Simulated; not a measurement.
# C6H12O: single points with varied inputs

Aim: run C6H12O under a spread of inputs, and see what each costs and gives.

Computed with an electronic-structure code, Gaussian basis. Level: the settings change from run to run.

## (1) The relaxed structure

An earlier PBE0-D4 in a triple-zeta def2 set relaxation fixed the geometry.

SMILES `CCCC(=O)CC`, 19 atoms, charge 0, spin multiplicity 1.

Atoms are counted from 1 here; the program's logs count them from 0.

Bond lengths: C1–C2 1.520 Å, C1–H8 1.092 Å, C1–H9 1.092 Å, C1–H10 1.094 Å, C2–C3 1.518 Å, C2–H11 1.094 Å, C2–H12 1.093 Å, C3–C4 1.514 Å, C3–H13 1.098 Å, C3–H14 1.097 Å, C4–O5 1.207 Å, C4–C6 1.511 Å, C6–C7 1.524 Å, C6–H15 1.097 Å, C6–H16 1.091 Å, C7–H17 1.091 Å, C7–H18 1.092 Å, C7–H19 1.093 Å. Angles: C2–C1–H8 111.0°, C2–C1–H9 111.2°, C2–C1–H10 111.1°, H8–C1–H9 107.6°, H8–C1–H10 108.1°, H9–C1–H10 107.6°, C1–C2–C3 112.9°, C1–C2–H11 109.8°, C1–C2–H12 109.6°, C3–C2–H11 108.8°, C3–C2–H12 108.6°, H11–C2–H12 107.0°, C2–C3–C4 114.1°, C2–C3–H13 110.5°, C2–C3–H14 111.4°, C4–C3–H13 106.2°, C4–C3–H14 109.0°, H13–C3–H14 105.2° and more.

## (2) PBE0/def2-SVP

This run has unrestricted orbitals, D4 dispersion.

The input, in.yaml:

```yaml
crystal:
  periodic: [false, false, false]
  atoms:
    - {symbol: C, position_ang: [-0.776304, -2.497538, 0.556944]}
    - {symbol: C, position_ang: [0.532154, -1.895368, 0.072860]}
    - {symbol: C, position_ang: [0.578878, -0.385768, 0.224804]}
    - {symbol: C, position_ang: [-0.326777, 0.358937, -0.732254]}
    - {symbol: O, position_ang: [-0.779779, -0.170208, -1.718047]}
    - {symbol: C, position_ang: [-0.638786, 1.800824, -0.404355]}
    - {symbol: C, position_ang: [0.584591, 2.659714, -0.109858]}
    - {symbol: H, position_ang: [-1.621006, -2.109604, -0.015706]}
    - {symbol: H, position_ang: [-0.774093, -3.584240, 0.448745]}
    - {symbol: H, position_ang: [-0.948053, -2.270774, 1.613653]}
    - {symbol: H, position_ang: [1.368060, -2.331397, 0.628148]}
    - {symbol: H, position_ang: [0.683848, -2.145324, -0.980215]}
    - {symbol: H, position_ang: [1.594012, -0.011187, 0.039668]}
    - {symbol: H, position_ang: [0.342149, -0.079877, 1.251183]}
    - {symbol: H, position_ang: [-1.298656, 1.793155, 0.472505]}
    - {symbol: H, position_ang: [-1.212836, 2.204597, -1.240011]}
    - {symbol: H, position_ang: [0.287306, 3.692059, 0.082871]}
    - {symbol: H, position_ang: [1.131124, 2.305865, 0.766434]}
    - {symbol: H, position_ang: [1.274187, 2.666144, -0.957369]}
basis:
  gaussian: {orbitals: def2-SVP}
magnetization: {spin_polarized: true, initial_magnetization: 0}
hamiltonian: {xc: {name: PBE0}, dispersion: d4}
```

Started as:

```console
$ dft run in.yaml --threads 2 --pin off --events-out ev --progress --plain --max-ram 20480MiB --backend cpu
```

Standard output:

```text
Functional definition: PBE0
  name "PBE0"
  cite "Adamo & Barone, J. Chem. Phys. 110, 6158 (1999) doi:10.1063/1.478522"
  cite "Perdew, Burke & Ernzerhof, Phys. Rev. Lett. 77, 3865 (1996) doi:10.1103/PhysRevLett.77.3865"
  parent pbe
  parameter a = 0.25
  parameter kappa = 0.804
  parameter beta = 0.06672455060314922
  exchange = (1 - a)*pbe_x(kappa = kappa, mu = beta*pi^2/3) + a*exact_x
  correlation = pbe_c(beta = beta)
1787 factors; their error is unknown
mean field evaluation 1: about -8438.5091 eV, gradient 4.7e1 eV
mean field evaluation 2: about -8435.1309 eV, gradient 5.6e1 eV
mean field evaluation 4: about -8449.0681 eV, gradient 2.8e0 eV
mean field evaluation 8: about -8449.1026 eV, gradient 1.7e-1 eV
mean field evaluation 16: about -8449.0740 eV, gradient 1.4e-4 eV
mean field -8449.07395220 eV, -310.4977407554 hartree, gradient 2.2e-5 eV, S^2 0.000000; 0 other end points of the search recorded, 0 dependent functions left out
reference -8449.07398286 eV, -310.4977418821 hartree; 28, 28 occupied and 130, 130 virtual orbitals, 1787 factors
Total energy: -8449.40496415 eV, -310.5099052202 hartree
```

Run time: 6 s. Hardware: 2 threads of AMD EPYC 7R13, shared host; peak memory 0.62 GiB.

⟨S²⟩ 0.000.

## (3) B97M-V/6-31G

Options: charge -1, multiplicity 2.

in.yaml, as its differences from that of step 2:

```diff
@@ -23,4 +23,6 @@
 basis:
-  gaussian: {orbitals: def2-SVP}
-magnetization: {spin_polarized: true, initial_magnetization: 0}
-hamiltonian: {xc: {name: PBE0}, dispersion: d4}
+  gaussian: {orbitals: 6-31G}
+total_charge: -1
+magnetization: {spin_polarized: true, initial_magnetization: 1}
+hamiltonian: {xc: {name: B97M-V}}
+output: {forces: true}
```

The command is unchanged.

Standard output:

```text
Functional definition: B97M-V
  name "B97M-V"
  cite "Mardirossian & Head-Gordon, J. Chem. Phys. 142, 074111 (2015) doi:10.1063/1.4907719"
  cite "Becke, J. Chem. Phys. 107, 8554 (1997) doi:10.1063/1.475007"
  cite "Vydrov & Van Voorhis, J. Chem. Phys. 133, 244103 (2010) doi:10.1063/1.3521275"
  # Of w^i u^j: cxij and so on, Table III.
  parameter cx00 = 1.000
  parameter cx01 = 1.308
  parameter cx02 = 1.901
  parameter cx10 = 0.416
  parameter cx11 = 3.070
  parameter css00 = 1.000
  parameter css02 = -1.855
  parameter css10 = -5.668
  parameter css32 = -20.497
  parameter css42 = -20.364
  parameter cos00 = 1.000
  parameter cos01 = 1.573
  parameter cos03 = -6.298
  parameter cos10 = 2.535
  parameter cos32 = -6.427
  parameter b = 6.0
  parameter c = 0.01
  gx(w, u) = cx00 + cx01*u + cx02*u^2 + (cx10 + cx11*u)*w
  gss(w, u) = css00 + css02*u^2 + css10*w + (css32*w^3 + css42*w^4)*u^2
  gos(w, u) = cos00 + cos01*u + cos03*u^3 + cos10*w + cos32*w^3*u^2
  exchange = spin_sum(e_x_unif_s*gx(b97_w, b97_u_x))
  correlation = spin_sum(e_c_pw_mod_same_spin*gss(b97_w, b97_u_same))
      + integral(e_c_pw_mod_opposite_spin*gos(b97_w_opposite, b97_u_opposite)) + vv10(b, c)
1222 factors; integrals over basis functions are off by at most 1.8e-4 eV
mean field evaluation 1: about -8453.0252 eV, gradient 3.9e1 eV
mean field evaluation 2: about -8427.7076 eV, gradient 7.9e1 eV
mean field evaluation 4: about -8460.2386 eV, gradient 2.6e0 eV
mean field evaluation 8: about -8460.2569 eV, gradient 1.7e-1 eV
mean field evaluation 16: about -8460.2572 eV, gradient 2.4e-4 eV
mean field -8460.25719024 eV, -310.9087171729 hartree, gradient 5.7e-5 eV, S^2 0.752590; 2 other end points of the search recorded, 0 dependent functions left out
the calculation of the forces begins
reference -8460.25723648 eV, -310.9087188722 hartree; 29, 28 occupied and 58, 59 virtual orbitals, 1222 factors
Total energy: -8460.25723648 eV, -310.9087188722 hartree
Atom 0 at    -0.776304    -2.497538     0.556944 Å, force    -0.174627    -0.025908    -0.075951 eV/Å
Atom 1 at     0.532154    -1.895368     0.072860 Å, force     0.090193     0.172744     0.054792 eV/Å
Atom 2 at     0.578878    -0.385768     0.224804 Å, force    -0.390004     0.885851    -0.619248 eV/Å
Atom 3 at    -0.326777     0.358937    -0.732254 Å, force     2.875277     3.577688     5.742141 eV/Å
Atom 4 at    -0.779779    -0.170208    -1.718047 Å, force    -3.433512    -4.197278    -7.218045 eV/Å
Atom 5 at    -0.638786     1.800824    -0.404355 Å, force     0.562570    -1.248818    -0.008512 eV/Å
Atom 6 at     0.584591     2.659714    -0.109858 Å, force    -0.234654     0.184570    -0.021496 eV/Å
Atom 7 at    -1.621006    -2.109604    -0.015706 Å, force     0.115080     0.152108    -0.118738 eV/Å
Atom 8 at    -0.774093    -3.584240     0.448745 Å, force    -0.022263    -0.230140     0.021178 eV/Å
Atom 9 at    -0.948053    -2.270774     1.613653 Å, force     0.016253     0.064456     0.109882 eV/Å
Atom 10 at     1.368060    -2.331397     0.628148 Å, force     0.167611    -0.223565     0.133438 eV/Å
Atom 11 at     0.683848    -2.145324    -0.980215 Å, force    -0.109795     0.074061    -0.125623 eV/Å
Atom 12 at     1.594012    -0.011187     0.039668 Å, force     0.844723    -0.365773     0.394661 eV/Å
Atom 13 at     0.342149    -0.079877     1.251183 Å, force     0.047696    -0.046240     0.802280 eV/Å
Atom 14 at    -1.298656     1.793155     0.472505 Å, force    -0.442934     0.754246     0.875891 eV/Å
Atom 15 at    -1.212836     2.204597    -1.240011 Å, force    -0.051382     0.060222    -0.131783 eV/Å
Atom 16 at     0.287306     3.692059     0.082871 Å, force     0.024588     0.615712     0.246738 eV/Å
Atom 17 at     1.131124     2.305865     0.766434 Å, force     0.038703    -0.097127     0.102168 eV/Å
Atom 18 at     1.274187     2.666144    -0.957369 Å, force     0.076479    -0.106807    -0.163772 eV/Å
Dipole moment:     0.292189    -0.199001     0.602212 e Å
```

Wall time 14 s (2 threads of AMD EPYC 7R13, shared host); peak memory 0.44 GiB.

Largest force 9.028 eV/Å, ⟨S²⟩ 0.753.

## (4) HSE06/pcseg-2

Set apart from the defaults: high accuracy.

in.yaml, as its differences from that of step 3:

```diff
@@ -23,6 +23,5 @@
 basis:
-  gaussian: {orbitals: 6-31G}
-total_charge: -1
-magnetization: {spin_polarized: true, initial_magnetization: 1}
-hamiltonian: {xc: {name: B97M-V}}
+  gaussian: {orbitals: pcseg-2}
+hamiltonian: {xc: {name: HSE06}}
+accuracy: high
 output: {forces: true}
```

Started as:

```console
$ dft run in.yaml --threads 2 --pin off --events-out ev --progress --plain --max-ram 20480MiB --backend cuda --devices 0, --max-vram 18GiB
```

Standard output:

```text
Functional definition: HSE06
  name "HSE06"
  cite "Heyd, Scuseria & Ernzerhof, J. Chem. Phys. 118, 8207 (2003) doi:10.1063/1.1564060"
  cite "Krukau, Vydrov, Izmaylov & Scuseria, J. Chem. Phys. 125, 224106 (2006) doi:10.1063/1.2404663"
  cite "Heyd & Scuseria, J. Chem. Phys. 120, 7274 (2004) doi:10.1063/1.1668634"
  cite "Ernzerhof & Perdew, J. Chem. Phys. 109, 3313 (1998) doi:10.1063/1.476928"
  cite "Perdew, Burke & Ernzerhof, Phys. Rev. Lett. 77, 3865 (1996) doi:10.1103/PhysRevLett.77.3865"
  parent pbe
  parameter a = 0.25
  parameter omega = 0.11/bohr
  # The whole range is PBE's own exchange, as in plane waves. The composition of these papers is wPBEh.
  exchange = pbe_x - a*pbe_x_sr(omega) + a*exact_x_sr(omega)
  correlation = pbe_c
7162 factors; integrals over basis functions are off by at most 1.0e-7 eV
142 factors; integrals over basis functions are off by at most 1.7e-9 eV
mean field evaluation 1: about -8440.3316 eV, gradient 8.7e1 eV
mean field evaluation 2: about -8429.6498 eV, gradient 1.1e2 eV
mean field evaluation 4: about -8457.2652 eV, gradient 1.1e1 eV
mean field evaluation 8: about -8457.7592 eV, gradient 1.0e0 eV
mean field evaluation 16: about -8457.7613 eV, gradient 1.0e-4 eV
mean field -8457.76128651 eV, -310.8169944029 hartree, gradient 4.0e-8 eV, S^2 0.000000; 0 other end points of the search recorded, 0 dependent functions left out
the calculation of the forces begins
reference -8457.76129255 eV, -310.8169946247 hartree; 28, 28 occupied and 350, 350 virtual orbitals, 7162 factors
Total energy: -8457.76129255 eV, -310.8169946247 hartree
Atom 0 at    -0.776304    -2.497538     0.556944 Å, force    -0.036447    -0.030759     0.018179 eV/Å
Atom 1 at     0.532154    -1.895368     0.072860 Å, force     0.038825    -0.037790    -0.007915 eV/Å
Atom 2 at     0.578878    -0.385768     0.224804 Å, force     0.033225     0.012817     0.032655 eV/Å
Atom 3 at    -0.326777     0.358937    -0.732254 Å, force    -0.000321     0.007545    -0.000100 eV/Å
Atom 4 at    -0.779779    -0.170208    -1.718047 Å, force    -0.017983    -0.006628    -0.039279 eV/Å
Atom 5 at    -0.638786     1.800824    -0.404355 Å, force    -0.044383     0.033234    -0.001825 eV/Å
Atom 6 at     0.584591     2.659714    -0.109858 Å, force     0.035595     0.035558     0.010701 eV/Å
Atom 7 at    -1.621006    -2.109604    -0.015706 Å, force     0.019079    -0.016413     0.016130 eV/Å
Atom 8 at    -0.774093    -3.584240     0.448745 Å, force    -0.004654     0.023466     0.003897 eV/Å
Atom 9 at    -0.948053    -2.270774     1.613653 Å, force     0.003141    -0.009610    -0.024879 eV/Å
Atom 10 at     1.368060    -2.331397     0.628148 Å, force    -0.018882     0.009235    -0.015492 eV/Å
Atom 11 at     0.683848    -2.145324    -0.980215 Å, force    -0.001644     0.000043     0.027894 eV/Å
Atom 12 at     1.594012    -0.011187     0.039668 Å, force    -0.020996    -0.005720     0.005762 eV/Å
Atom 13 at     0.342149    -0.079877     1.251183 Å, force     0.007690    -0.007503    -0.021997 eV/Å
Atom 14 at    -1.298656     1.793155     0.472505 Å, force     0.012630     0.001112    -0.020522 eV/Å
Atom 15 at    -1.212836     2.204597    -1.240011 Å, force     0.011012    -0.006876     0.021492 eV/Å
Atom 16 at     0.287306     3.692059     0.082871 Å, force     0.009162    -0.022331    -0.004835 eV/Å
Atom 17 at     1.131124     2.305865     0.766434 Å, force    -0.010711     0.014790    -0.020849 eV/Å
Atom 18 at     1.274187     2.666144    -0.957369 Å, force    -0.014336     0.005831     0.020983 eV/Å
Dipole moment:     0.247758     0.273512     0.473032 e Å
```

It took 15 s on 1 × H100 (card shared with other runs) with 2 threads of AMD EPYC 7R13, shared host; peak host memory 1.7 GiB.

Largest force 0.055 eV/Å, dipole 2.88 D.

## (5) PBE0-DH/def2-mTZVPP

This run has unrestricted orbitals, a point charge of 2.00 e beside it, the search for lower states set to full.

in.yaml, as its differences from that of step 4:

```diff
@@ -23,5 +23,5 @@
 basis:
-  gaussian: {orbitals: pcseg-2}
-hamiltonian: {xc: {name: HSE06}}
-accuracy: high
-output: {forces: true}
+  gaussian: {orbitals: def2-mTZVPP, point_charges: [{charge: 2.00, position_ang: [5.440, 0.124, -0.786]}]}
+magnetization: {spin_polarized: true, initial_magnetization: 0}
+hamiltonian: {xc: {name: PBE0-DH}}
+scf: {lower_state_search: full}
```

Started as:

```console
$ dft run in.yaml --threads 2 --pin off --events-out ev --progress --plain --max-ram 20480MiB --backend cpu
```

Standard output:

```text
Functional definition: PBE0-DH
  name "PBE0-DH"
  cite "Brémond & Adamo, J. Chem. Phys. 135, 024106 (2011) doi:10.1063/1.3604569"
  cite "Perdew, Burke & Ernzerhof, Phys. Rev. Lett. 77, 3865 (1996) doi:10.1103/PhysRevLett.77.3865"
  parameter a = 1/2
  parameter c = 1/8
  exchange = (1 - a)*pbe_x + a*exact_x
  correlation = (1 - c)*pbe_c + c*(mp2_os + mp2_ss)
1848 factors; integrals over basis functions are off by at most 1.3e-3 eV
mean field evaluation 1: about -8445.1365 eV, gradient 4.3e1 eV
mean field evaluation 2: about -8445.1382 eV, gradient 4.3e1 eV
mean field evaluation 4: about -8452.9111 eV, gradient 7.3e0 eV
mean field evaluation 8: about -8453.0991 eV, gradient 3.4e-1 eV
mean field evaluation 16: about -8453.0998 eV, gradient 4.0e-5 eV
mean field -8453.09978510 eV, -310.6456873856 hartree, gradient 8.5e-6 eV, S^2 0.000000; 0 other end points of the search recorded, 0 dependent functions left out
7 core orbitals not correlated: weight in the atoms' cores, before any rotation towards them, 1.000 or more for the frozen orbitals, at most 0.000 for the correlated occupied ones
reference -8453.09980600 eV, -310.6456881535 hartree; 21, 21 occupied and 170, 170 virtual orbitals, 1848 factors
second order -36.63983692 eV of doubles, -0.00000000 eV of singles
Total energy: -8457.67978561 eV, -310.8139993000 hartree
```

Wall time 12 s (2 threads of AMD EPYC 7R13, shared host); peak memory 0.72 GiB.

⟨S²⟩ 0.000.

(Continued in part 2 of 2.)
